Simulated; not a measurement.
# GaNi3: a trial structure relaxed, part 2 of 3

Aim: relax a trial structure of GaNi3 and see where it ends.

DFT PBE, scalar-relativistic, plane waves, PAW. Earlier steps stand in the parts before.

## 4. Relaxation on the finer mesh

The end of the coarse run is made exact in the group found at a tolerance of 0.06 Å and reduced to its primitive cell.

Contents of input.yaml:

```yaml
crystal:
  lattice:
    - [3.5830917346, 0.0, 0.0]
    - [0.0, 3.5830917346, 0.0]
    - [0.0, 0.0, 3.5830917346]
  atoms:
    - { symbol: Ga, position: [0.0, 0.0, 0.0] }
    - { symbol: Ni, position: [0.5, 0.0, 0.5], spin: 0.31 }
    - { symbol: Ni, position: [0.0, 0.5, 0.5], spin: 0.31 }
    - { symbol: Ni, position: [0.5, 0.5, 0.0], spin: 0.31 }
basis:
  ecutwfc: 420
kpoints:
  mp_grid: { grid: [14, 14, 14] }
hamiltonian:
  xc: pbe
scf:
  occupations: { method: gaussian, width: 0.1 }
output:
  forces: true
  stress: true
  eigenvalues: true
  populations: true
  write_density: true
  write_potential: true
  elf: true
  volumetric_format: npy
magnetization:
  spin_polarized: true
relax:
  adjacent_minimum: "off"
  f_tol: 0.01
  max_steps: 80
  cell: { stress_tol: 0.05 }
```

On the command line:

```
$ dft run input.yaml --threads 1 --pin off --max-ram 2560MiB --backend cpu --events-out ev --progress --plain --runs-dir out
```

Log:

```text
Warning: RAYON_NUM_THREADS=1 ignored (pool sized by the plan → 1); use --threads N
Engine: dft, x86_64-unknown-linux-gnu
Pseudopotentials: kind: paw
Pseudopotential: Ga, paw, valence charge 13, recommended cutoff 420 eV (normal), Ga.paw
Pseudopotential: Ni, paw, valence charge 18, recommended cutoff 420 eV (normal), Ni.paw
Functional definition: PBE
  parameter kappa = 0.804
  parameter beta = 0.06672455060314922
  exchange = pbe_x(kappa = kappa, mu = beta*pi^2/3)
  correlation = pbe_c(beta = beta)
Crystal: 4 atoms, lattice volume = 46.002 Å³
Basis set: ecut = 420 eV, 895 PW (Γ), exchange–correlation on 48×48×48 points (8 copies of the dense FFT grid, shifted against one another)
Bands: 41, of which v1, the nominal top of the filled ones, is band 34 counted from 1 (33 counted from 0)
Symmetry: 48 space group operations
Space group: Pm-3m (ITA 221), of the structure as read, at distance tolerance 3.6e-5 Å
Magnetic group: BNS 221.92 (UNI 1594), of the structure as read, at distance tolerance 3.6e-5 Å
k-points: 120 of 2744
Non-local potential: Ga, projectors of the file, l = 0: 2, l = 1: 2, l = 2: 3, l = 3: 1
Non-local potential: Ni, projectors of the file, l = 0: 3, l = 1: 2, l = 2: 3, l = 3: 1
PAW form: soft (Blöchl's): semilocal exchange-correlation on the pseudo side does not see the compensation charge
PAW one-centre angular grid: Ga, 590 points (default); XC on 64 Gauss nodes
PAW one-centre angular grid: Ni, 590 points (default); XC on 64 Gauss nodes
Initial density: superposition of atomic densities (chi_scale 0.1, normalization cell)
Starting moments: Σ|m| = 0.93 μB on 3 of 4 sites
Initial wavefunctions: pseudopotential atomic-orbital guess
Functional: x = pbe(κ = 0.804, μ = 0.2195149727645171), c = pbe(β = 0.06672455060314922)
iter 1 solved again at ethr=1.45e-3 eV; its pass at ethr=3.10e-3 eV (dr2=9.70e-1 eV) is discarded
SCF iter   1: F=—  HF=-21299.776128 eV  |F-HF|=—  |Δ(HF+E_count)|=         —  Δρ=3.71e-2 (↑2.36e-2 ↓3.71e-2)  dr2=9.71e-1  dr2_m=2.79e-2  M=0.860 μB ∫|m|=0.980 μB  β_m=0.30  ethr=1.45e-3  ⟨swp⟩=1.6  Hψ=43805  notcnv=0
Mixer restart at iter 1: flushing history
preconditioner: auto → Kerker (q_TF=auto, 2.905 Å⁻¹)  [metal: Δε(μ)=0.000 eV  Ē_g=10.304 eV  σ=0.100 eV  W_gap=0.00  n_scr=18 (ndim 8)  ℏωp=35.9 eV  f_vac=0.000  D(μ)=3.79/eV (n_scr^D=32)]
spin=Collinear: Kerker preconditioning applied to the charge; magnetization (m = ρ↑ − ρ↓) channel mixes plain (no charge-response kernel on spin).
SCF iter   2: F=—  HF=-21300.285558 eV  |F-HF|=—  |Δ(HF+E_count)|=   5.09e-1  Δρ=2.33e-2 (↑2.33e-2 ↓2.02e-2)  dr2=6.60e-1  dr2_m=2.41e-2  M=0.897 μB ∫|m|=1.019 μB  β_m=0.32  ethr=1.45e-3  ⟨swp⟩=2.3  Hψ=14961  notcnv=0
SCF iter   3: F=—  HF=-21301.473431 eV  |F-HF|=—  |Δ(HF+E_count)|=    1.19e0  Δρ=2.08e-2 (↑2.08e-2 ↓1.68e-2)  dr2=6.06e-1  dr2_m=1.45e-2  M=0.893 μB ∫|m|=1.028 μB  β_m=0.20  ethr=9.84e-4  ⟨swp⟩=2.0  Hψ=12829  notcnv=0  defer=405
SCF iter   4: F=—  HF=-21302.136824 eV  |F-HF|=—  |Δ(HF+E_count)|=   6.63e-1  Δρ=1.53e-2 (↑1.53e-2 ↓1.31e-2)  dr2=4.11e-1  dr2_m=9.70e-3  M=0.888 μB ∫|m|=1.032 μB  β_m=0.24  ethr=9.05e-4  ⟨swp⟩=2.0  Hψ=11293  notcnv=0  defer=452
SCF iter   5: F=—  HF=-21303.078223 eV  |F-HF|=—  |Δ(HF+E_count)|=   9.41e-1  Δρ=8.63e-3 (↑6.09e-3 ↓8.63e-3)  dr2=1.11e-1  dr2_m=2.24e-3  M=0.873 μB ∫|m|=1.038 μB  β_m=0.45  ethr=6.14e-4  ⟨swp⟩=2.8  Hψ=15920  notcnv=0  defer=455
SCF iter   6: F=—  HF=-21303.324381 eV  |F-HF|=—  |Δ(HF+E_count)|=         —  Δρ=6.90e-3 (↑6.90e-3 ↓2.31e-3)  dr2=1.54e-2  dr2_m=4.87e-3  M=0.797 μB ∫|m|=0.989 μB  β_m=0.45  ethr=1.66e-4  ⟨swp⟩=2.5  Hψ=16783  notcnv=0  defer=458
Mixer restart at iter 6: flushing history
SCF iter   7: F=—  HF=-21303.326872 eV  |F-HF|=—  |Δ(HF+E_count)|=   2.49e-3  Δρ=3.43e-3 (↑3.43e-3 ↓1.48e-3)  dr2=5.39e-3  dr2_m=1.59e-3  M=0.797 μB ∫|m|=0.986 μB  β_m=0.72  ethr=2.31e-5  ⟨swp⟩=2.6  Hψ=14786  notcnv=0  defer=447
SCF iter   8: F=—  HF=-21303.330447 eV  |F-HF|=—  |Δ(HF+E_count)|=   3.57e-3  Δρ=3.77e-3 (↑2.88e-3 ↓3.77e-3)  dr2=1.10e-2  dr2_m=9.60e-5  M=0.811 μB ∫|m|=0.997 μB  β_m=0.56  ethr=8.05e-6  ⟨swp⟩=2.2  Hψ=14289  notcnv=0  defer=447
SCF iter   9: F=—  HF=-21303.328444 eV  |F-HF|=—  |Δ(HF+E_count)|=   2.00e-3  Δρ=8.18e-4 (↑3.71e-4 ↓8.18e-4)  dr2=3.10e-4  dr2_m=8.75e-5  M=0.807 μB ∫|m|=0.992 μB  β_m=0.78  ethr=8.05e-6  ⟨swp⟩=2.1  Hψ=14487  notcnv=0  defer=449
SCF iter  10: F=—  HF=-21303.328458 eV  |F-HF|=—  |Δ(HF+E_count)|=   1.34e-5  Δρ=1.98e-4 (↑1.86e-4 ↓1.98e-4)  dr2=4.28e-5  dr2_m=7.77e-8  M=0.808 μB ∫|m|=0.994 μB  β_m=0.69  ethr=4.63e-7  ⟨swp⟩=2.0  Hψ=15007  notcnv=0  defer=449
SCF iter  11: F=—  HF=-21303.328440 eV  |F-HF|=—  |Δ(HF+E_count)|=   1.73e-5  Δρ=1.45e-4 (↑1.08e-4 ↓1.45e-4)  dr2=3.04e-5  dr2_m=2.09e-7  M=0.808 μB ∫|m|=0.994 μB  β_m=0.77  ethr=6.38e-8  ⟨swp⟩=2.0  Hψ=11186  notcnv=0  defer=449
SCF iter  12: F=—  HF=-21303.328433 eV  |F-HF|=—  |Δ(HF+E_count)|=   7.89e-6  Δρ=3.82e-5 (↑3.82e-5 ↓1.80e-5)  dr2=1.39e-6  dr2_m=1.81e-7  M=0.808 μB ∫|m|=0.994 μB  β_m=0.83  ethr=4.53e-8  ⟨swp⟩=2.0  Hψ=12103  notcnv=0  defer=449
SCF iter  13: F=—  HF=-21303.328433 eV  |F-HF|=—  |Δ(HF+E_count)|=   7.71e-8  Δρ=3.14e-5 (↑1.21e-5 ↓3.14e-5)  dr2=4.11e-7  dr2_m=4.79e-8  M=0.808 μB ∫|m|=0.995 μB  β_m=0.92  ethr=2.08e-9  ⟨swp⟩=2.0  Hψ=14807  notcnv=0  defer=449
SCF iter  14: F=—  HF=-21303.328433 eV  |F-HF|=—  |Δ(HF+E_count)|=   6.06e-8  Δρ=4.12e-6 (↑1.83e-6 ↓4.12e-6)  dr2=1.10e-8  dr2_m=1.21e-9  M=0.808 μB ∫|m|=0.995 μB  β_m=0.96  ethr=6.13e-10  ⟨swp⟩=2.0  Hψ=13214  notcnv=0  defer=449
SCF iter  15: F=-21303.328433 eV  HF=-21303.328433 eV  |F-HF|=1.39e-9  |Δ(HF+E_count)|=   1.91e-9  Δρ=1.64e-6 (↑8.37e-7 ↓1.64e-6)  dr2=1.80e-9  dr2_m=7.64e-11  M=0.808 μB ∫|m|=0.995 μB  ethr=1.64e-11  ⟨swp⟩=11.1  Hψ=63405  notcnv=0
SCF 1 converged in 15 iterations: F = -21303.328433 eV  dr2 = 1.80e-9
relax step   1: F+E_penalty+E_count = -21303.32843257 eV  Δ(F+E_penalty+E_count) = +0.000e0 eV  max|allowed force component| = 4.667e-29 eV/Å  Δτ_max = 0.0000 Å  P = +0.259 GPa  Ω = 46.002 Å³  (15 SCF iters, dr2 threshold 1.00e-7 eV, accepted)
[... 13 lines left out ...]
relax step   2: F+E_penalty+E_count = -21303.32845921 eV  Δ(F+E_penalty+E_count) = -2.664e-5 eV  max|allowed force component| = 5.811e-29 eV/Å  Δτ_max = 0.0000 Å  P = +0.112 GPa  Ω = 46.039 Å³  energy of the carried Pulay correction = -1.678e-5 eV  (6 SCF iters, dr2 threshold 1.68e-7 eV, accepted)
[... 11 lines left out ...]
relax step   3: F+E_penalty+E_count = -21303.32845624 eV  Δ(F+E_penalty+E_count) = +2.971e-6 eV  max|allowed force component| = 2.130e-29 eV/Å  Δτ_max = 0.0000 Å  P = -0.002 GPa  Ω = 46.068 Å³  energy of the carried Pulay correction = -2.966e-5 eV  (7 SCF iters, dr2 threshold 3.16e-8 eV, accepted)
[... 10 lines left out ...]
relax step   4: F+E_penalty+E_count = -21303.32847963 eV  Δ(F+E_penalty+E_count) = -2.339e-5 eV  max|allowed force component| = 3.155e-30 eV/Å  Δτ_max = 0.0000 Å  P = -0.003 GPa  Ω = 46.068 Å³  stress off target by 2.51e-3 GPa  SCF on the basis re-selected at this cell (its energy is not comparable with the rows above)  (7 SCF iters)
basis re-selected at this cell: Δ(F+E_penalty+E_count) = -2.339e-5 eV, ΔP = -0.000 GPa vs the last step (what re-selecting the basis moved, of the pressure what is left beyond the Pulay correction that the steps carried, after the strain that the cell walked since its last selection, with what the two solves' SCF thresholds leave and, on support functions, any second-order correction that the steps lacked; it is no measure of the basis error at this ecutwfc). This SCF's stress stands 2.51e-3 GPa from its target on what of the cell is left free (relax.cell.stress_tol is 5.00e-2 GPa) and its largest allowed force component is 3.16e-30 eV/Å (relax.f_tol is 1.00e-2 eV/Å): within both
SCF converged after 7 iterations
Magnetization: 0.8091 μB (33.9046 up, 33.0954 down)
Absolute magnetization: 0.9966 μB (∫|ρ↑−ρ↓|, with the PAW one-centre terms)
Spin contamination: 0.0123 ħ² per cell (⟨S²⟩ above its minimum at these occupations)
Per-site moments (μB) at R_I (Å): [(-0.0149362235971019, 1.045626629143796), (0.29708670364561124, 1.045626629143796), (0.2970867036456116, 1.045626629143796), (0.2970867036456117, 1.045626629143796)]
Free energy (F): -21303.328480 eV
Harris-Foulkes:  -21303.328480 eV  (|F-HF|=7.28e-12)
Internal energy: -21303.312119 eV  (E = F + TS)
E sigma→0 (E₀):  -21303.320299 eV
Entropy (-TS):   -0.016360 eV (-4.090 meV/atom)
Fermi energy:    16.899712 eV
--- Per-component energies (eV) ---
  E_band       = -846.929143
  E_kinetic    = 967.497686
  E_local      = -12194.743832  (includes V_loc(G=0)·N_el)
  E_nonlocal   = 2336.911909
  E_hartree    = 5214.451622
  E_xc         = -324.610282
  E_vxc        = -387.643167  (∫ρ·V_xc dr)
  E_paw        = -6883.873607  (= ΣΔE_a)
  E_vpaw       = -1997.856136  (= ΣTr[D̂ρ^β])
  E_aug_tail   = 0.001412  (compensation charges beyond the density's cutoff)
  E_ewald      = -10418.947027
  E_smearing   = -0.016360  (= −TS)
  E_closure    = -0.000000  (closes the sum)
  Σ components = -21303.328480   (vs F -21303.328480, Δ=0.00e0)
--- Forces (eV/Å), atoms counted from 1 ---
  atom   1  Ga    -0.00000000    -0.00000000     0.00000000
  atom   2  Ni     0.00000000     0.00000000     0.00000000
  atom   3  Ni     0.00000000    -0.00000000    -0.00000000
  atom   4  Ni    -0.00000000     0.00000000     0.00000000
  max |Σ_I F_I| component: 4.21e-30 eV/Å
--- Stress (GPa, compression-positive) ---
       -0.002511       0.000000      -0.000000
        0.000000      -0.002511       0.000000
       -0.000000       0.000000      -0.002511
  P = ⅓ Tr σ = -0.0025 GPa (-0.025 kbar)
--- Band table (eV; the first three rows and the last of 240) ---
  k-point 0 ↑: bands = ["-86.2094", "-86.1832", "-86.1832", "-46.6563", "-46.6563", "-46.6563", "-46.5833", "-46.5833", "-46.5833", "-46.5344", "-46.5344", "-46.5344", "2.4254", "2.4254", "2.4849", "2.4849", "2.4849", "6.3147", "12.5242", "13.6361", "13.6361", "13.7592", "13.7592", "13.7592", "15.6414", "15.6414", "15.6414", "16.3494", "16.3494", "16.6223", "16.7779", "16.7779", "16.7779", "17.4375", "17.4375", "17.4375", "22.5408", "24.1353", "24.1353", "28.5844", "28.5844"]
[... 3 lines left out ...]
--- Relaxed structure (3 steps of the walk, 3 accepted, 1 SCFs on fresh bases) ---
  F+E_penalty+E_count = -21303.32847963 eV   max|allowed force component| = 3.155e-30 eV/Å   (the final SCF, on the basis selected at the relaxed cell)
  cell:  # Å, volume = 46.0684 Å³
    - [3.58482269118453, -3.912045199536573e-35, 6.018531076210112e-36]
    - [-3.912045199536573e-35, 3.58482269118453, 0.0]
    - [-2.0061770254033706e-36, 0.0, 3.58482269118453]
  atoms:
    - { symbol: Ga, position: [-3.2369282690223443e-37, -4.37422738122487e-39, -3.061959172064256e-38] }
    - { symbol: Ni, position: [0.5, -4.374227398030518e-39, 0.5] }
    - { symbol: Ni, position: [-3.2369282698854973e-37, 0.5, 0.5] }
    - { symbol: Ni, position: [0.5, 0.5, 2.187113695029983e-38] }
--- Löwdin populations: 4 sites ---
  site symbol       q [e]    m [muB]
     0     Ga     13.8132    -0.0431
     1     Ni     17.5567     0.2934
     2     Ni     17.5567     0.2934
     3     Ni     17.5567     0.2934
  spilling = 0.007712 (of n_electrons = 67.000000)
```

Run time: 3.3 min. Hardware: 1 thread of Intel Xeon Platinum 8259CL at 2.50GHz (Skylake/Cascade Lake), shared host; peak memory 0.67 GiB.

Step by step:

```
step  E - E(step 1) (eV/cell)  largest force component (eV/Å)  pressure (GPa)  volume (Å³)
   1                   0.0000                          0.0000            0.26        46.00
   2                   0.0000                          0.0000            0.11        46.04
   3                   0.0000                          0.0000            0.00        46.07
   4                   0.0000                          0.0000            0.00        46.07
```

Step 1 is the start. Step 4 repeats the geometry before it on a plane-wave basis chosen anew for that cell, so its energy need not be comparable with the rows above.

|  | before | after | change |
| --- | --- | --- | --- |
| a (Å) | 3.583 | 3.585 | 0.0 % |
| b (Å) | 3.583 | 3.585 | 0.0 % |
| c (Å) | 3.583 | 3.585 | 0.0 % |
| volume (Å³/atom) | 11.50 | 11.52 | +0.1 % |
| shortest distance (Å) | 2.534 | 2.535 | 0.0 % |
| space group (0.01 Å) | Pm-3m | Pm-3m | same |

The run keeps the 48 symmetry operations of the start, so it could not have lowered the symmetry.

Site by site:

```
atom  moment in the atom's sphere (μB)  Löwdin electrons
 Ga1                             -0.01             13.81
 Ni2                              0.30             17.56
 Ni3                              0.30             17.56
 Ni4                              0.30             17.56
```

The Löwdin counts miss 0.52 of the 67 electrons, which the atomic orbitals do not span, so they are no charges.

Density in a lattice plane of the grid's cell (edges 3.58 and 3.58 Å, at 1.000 of the third edge), which holds Ga and Ni.

Ten even steps from ' ' (0.16 e/Å³) to '@' (60.62 e/Å³):
```
++==::                                      ::==
::....                                      ....
                                                
                                                
                                                
                                                
                        ..                      
                    ..::--::..                  
                  ..--++##++--..                
                  ::==##@@##==::                
                  ..--++##++--..                
                    ..::--::..                  
                        ..                      
                                                
                                                
                                                
                                                
::....                                      ....
++==::                                      ::==
%%**--..                                  ..--**
```
Columns run along the first of these edges and rows up along the second, over one cell in 24 and 20 even steps from the bottom left corner. Atoms in the plane (fractional): Ga at (1.00, 1.00), Ni at (0.50, 0.50).

ELF in the same plane.

Ten even steps from '0' (0.04) to '9' (0.73):
```
000012333332223333321000
000122333332223333322100
111223333322222333332211
222233333222122233333222
233333332222222223333333
333333222223332222233333
333332222334443322223333
333322223455655432222333
222222223567876532222222
222221223578987532212222
222222223567876532222222
333322223455655432222333
333332222334443322223333
333333222223332222233333
233333332222222223333333
222233333222122233333222
111223333322222333332211
000122333332223333322100
000012333332223333321000
610012233332223333221001
```
Columns run along the first of these edges and rows up along the second, over one cell in 24 and 20 even steps from the bottom left corner. Atoms in the plane (fractional): Ga at (1.00, 1.00), Ni at (0.50, 0.50).

Both are smooth fields of the valence electrons: close to the nuclei they are not physical.

Spin density (up less down) in a lattice plane of the grid's cell (edges 3.58 and 3.58 Å, at 1.000 of the third edge), which holds Ga and Ni.

Ten even steps from ' ' (-0.01 e/Å³) to '@' (1.28 e/Å³):
```
                                                
                                                
                                                
                                                
                                                
                                                
                                                
                      ..::..                    
                    ::==**==::                  
                  ..==##@@##==..                
                    ::==**==::                  
                      ..::..                    
                                                
                                                
                                                
                                                
                                                
                                                
                                                
                                                
```
Columns run along the first of these edges and rows up along the second, over one cell in 24 and 20 even steps from the bottom left corner. Atoms in the plane (fractional): Ga at (1.00, 1.00), Ni at (0.50, 0.50).

(Part 2 of 3 ends here.)
